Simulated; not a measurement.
# TlPt (P6/mmm): cell relaxations under several functionals

A script is to give cell relaxations under several functionals; the system is TlPt (P6/mmm).

All numbers are computed with an electronic-structure code through its Python package. The levels of theory stand in the script.

### 1 Starting point

The structure is hexagonal, space group P6/mmm (No. 191). Conventional cell: a = 6.758 Å, b = 6.758 Å, c = 3.852 Å, α = 90.00°, β = 90.00°, γ = 120.00°. Around Tl (site symmetry mmm) lie 4 Pt at 2.74 Å. Around Pt (site symmetry 6/mmm) lie 6 Tl at 3.38 Å and 2 Pt at 3.85 Å. Pt (site symmetry -6m2) has 6 Tl at 2.74 Å as nearest neighbours.

The script holds or builds the structure itself.

### 2 Script

The input, lattice_tlpt.py:

```python
"""Relaxed cell of TlPt under several functionals."""

import dft as az
import numpy as np

def edges_and_angles(cell):
    cell = np.asarray(cell)
    a, b, c = np.linalg.norm(cell, axis=1)
    cosines = cell[1] @ cell[2] / (b * c), cell[0] @ cell[2] / (a * c), cell[0] @ cell[1] / (a * b)
    return (a, b, c, *np.degrees(np.arccos(cosines)))

lattice = az.Lattice.of(
    [6.758, 0.0, 0.0],
    [-3.379, 5.8526, 0.0],
    [0.0, 0.0, 3.851708],
)
sites = [
    ("Tl", [0.0, 0.5, 0.0]),
    ("Tl", [0.5, 0.0, 0.0]),
    ("Tl", [0.5, 0.5, 0.0]),
    ("Pt", [0.0, 0.0, 0.0]),
    ("Pt", [2 / 3, 1 / 3, 0.5]),
    ("Pt", [1 / 3, 2 / 3, 0.5]),
]
system = az.Crystal(lattice=lattice)
for symbol, position in sites:
    system = system.atom(symbol, position)

model = (
    system.calculation()
    .kpoints(5, 5, 7, center="gamma")
    .occupations("fermi_dirac", width=0.1)
    .relax(cell=True, force_tolerance=0.01)
)

levels = [("pbe", "none"), ("pbe", "d3bj"), ("r2scan", "none"), ("pbesol", "none")]
print("level            a       b       c    alpha   beta  gamma  V/atom  steps")
for name, dispersion in levels:
    seen = []
    run = model.functional(name, dispersion=dispersion).session().plan()
    out = run.execute(on_event=lambda e: seen.append(e) if e["event"] == "relax_step" else None)
    cell = out.lattice.cell_ang
    label = name if dispersion == "none" else f"{name}+{dispersion}"
    print("{:13s} {:7.4f} {:7.4f} {:7.4f} {:6.2f} {:6.2f} {:6.2f}".format(label, *edges_and_angles(cell)), f"{abs(np.linalg.det(cell)) / len(out.lattice.sites):7.3f} {len(seen):5d}")
```

### 3 What the engine is handed

The engine receives this input (first run):

```yaml
crystal:
  lattice:
    - [6.758, 0.0, 0.0]
    - [-3.379, 5.8526, 0.0]
    - [0.0, 0.0, 3.851708]
  atoms:
    - { symbol: Tl, position: [0.0, 0.5, 0.0] }
    - { symbol: Tl, position: [0.5, 0.0, 0.0] }
    - { symbol: Tl, position: [0.5, 0.5, 0.0] }
    - { symbol: Pt, position: [0.0, 0.0, 0.0] }
    - { symbol: Pt, position: [0.6666666666666666, 0.3333333333333333, 0.5] }
    - { symbol: Pt, position: [0.3333333333333333, 0.6666666666666666, 0.5] }
kpoints:
  mp_grid:
    grid: [5, 5, 7]
    shift: [0.0, 0.0, 0.0]
hamiltonian:
  xc: pbe
  dispersion: none
scf:
  occupations:
    method: fermi_dirac
    width: 0.1
relax:
  f_tol: 0.01
  cell: {}
```

### 4 Launch

Command:

```console
> python lattice_tlpt.py
```

Log:

```text
level            a       b       c    alpha   beta  gamma  V/atom  steps
DeckWarning: basis.ecutwfc = 420 eV, auto-derived from the records' recommended cutoffs: set by Tl (normal level)
pbe            6.5862  6.5862  3.9836  90.00  90.00 120.00  24.942     6
pbe+d3bj       6.3500  6.3500  4.0557  90.00  90.00 120.00  23.605     7
DeckWarning: basis.ecutwfc = 500 eV, auto-derived from the records' recommended cutoffs: set by Tl (their level for a meta-GGA)
r2scan         6.5009  6.5009  3.9418  90.00  90.00 120.00  24.045     7
pbesol         6.3104  6.3104  4.0229  90.00  90.00 120.00  23.122     8
```

(Warnings from the package without file and line.)

Run time: 4.9 min. Hardware: 1 thread of Arm Neoverse V1, shared host; peak memory 0.9 GiB.

### 5 The engine's runs

The 4 runs, in the order started:

```
run  functional  dispersion  energy (eV/atom)  final volume (Å³/atom)  pressure (GPa)  SCF cycles in all  CPU time (s)
  1         pbe        none       -11983.0611                   24.94            0.02                 40            52
  2         pbe        d3bj       -11983.5085                   23.60            0.01                 42            55
  3      r2scan        none       -11997.2020                   24.04           -0.01                 49           130
  4      pbesol        none       -11839.1686                   23.12            0.00                 46            61
```

Energies are free energies F = E - TS of the smeared occupations. Totals under unlike functionals or potentials can't be compared directly.

### 6 Path of the relaxation of run 1

Relaxation path:

```
step  energy from step 1 (eV/cell)  largest force component (eV/Å)  pressure (GPa)  volume (Å³)
   1                        0.0000                          0.0000           -0.05       152.34
   2                       -0.0117                          0.0000           -0.24       151.96
   3                        0.0366                          0.0000            3.03       142.45
   4                       -0.0234                          0.0000           -0.29       150.35
   5                       -0.0243                          0.0000            0.02       149.65
   6                       -0.0235                          0.0000            0.02       149.65
```

Step 1 is the start. Step 6 repeats the geometry before it on a plane-wave basis chosen anew for that cell, so its energy need not be comparable with the rows above. Step 3 was tried and not accepted.

|  | before | after | change |
| --- | --- | --- | --- |
| a (Å) | 6.758 | 6.586 | -2.5 % |
| b (Å) | 6.758 | 6.586 | -2.5 % |
| c (Å) | 3.852 | 3.984 | +3.4 % |
| volume (Å³/atom) | 25.39 | 24.94 | -1.8 % |
| shortest distance (Å) | 2.741 | 2.754 | +0.4 % |
| space group (0.01 Å) | P6/mmm | P6/mmm | same |

The run keeps the 24 symmetry operations of the start, so it could not have lowered the symmetry.

### 7 How the relaxation of run 4 went

Step by step:

```csv
step,E - E(step 1) (eV/cell),largest force component (eV/Å),pressure (GPa),volume (Å³)
1,0.0000,0.0000,-4.59,152.34
2,-0.0353,0.0000,5.74,134.98
3,-0.1825,0.0000,-0.58,142.83
4,-0.2042,0.0000,-0.29,141.54
5,-0.2286,0.0000,-0.03,139.47
6,-0.2309,0.0000,0.06,138.68
7,-0.2309,0.0000,0.01,138.73
8,-0.2276,0.0000,0.00,138.73
```

Step 1 is the start. Step 8 repeats the geometry before it on a plane-wave basis chosen anew for that cell, so its energy need not be comparable with the rows above.

|  | before | after | change |
| --- | --- | --- | --- |
| a (Å) | 6.758 | 6.310 | -6.6 % |
| b (Å) | 6.758 | 6.310 | -6.6 % |
| c (Å) | 3.852 | 4.023 | +4.4 % |
| volume (Å³/atom) | 25.39 | 23.12 | -8.9 % |
| shortest distance (Å) | 2.741 | 2.714 | -1.0 % |
| space group (0.01 Å) | P6/mmm | P6/mmm | same |

The run keeps the 24 symmetry operations of the start, so it could not have lowered the symmetry.

### 8 Results

| quantity | value |
| --- | --- |
| runs compared | 4 |
| relaxed volume | 23.12 (pbesol) to 24.94 Å³/atom (pbe) |

**Reading.** From smallest to largest: PBEsol (23.12 Å³ an atom, -8.9 % against the start), PBE+D3BJ (23.60 Å³ an atom, -7.0 % against the start), r2SCAN (24.04 Å³ an atom, -5.3 % against the start) and PBE (24.94 Å³ an atom, -1.8 % against the start). The spread is 7.9 % in volume. In run 1, the volume shrank by 1.8 % over 3 moves, and the space group stayed P6/mmm. In run 4, the volume shrank by 8.9 % over 6 moves, and the space group stayed P6/mmm. Forces vanish by symmetry, so the ions can't move, and the end may be a saddle. For a metal this k-point mesh is coarse: on a finer one energies can move by several to tens of meV an atom and pressures by half a GPa or more, differences at one mesh by less. Spin-orbit coupling, which matters for elements this heavy, is left out. The structure comes from a database of computed cells and needn't be a stable or known phase.
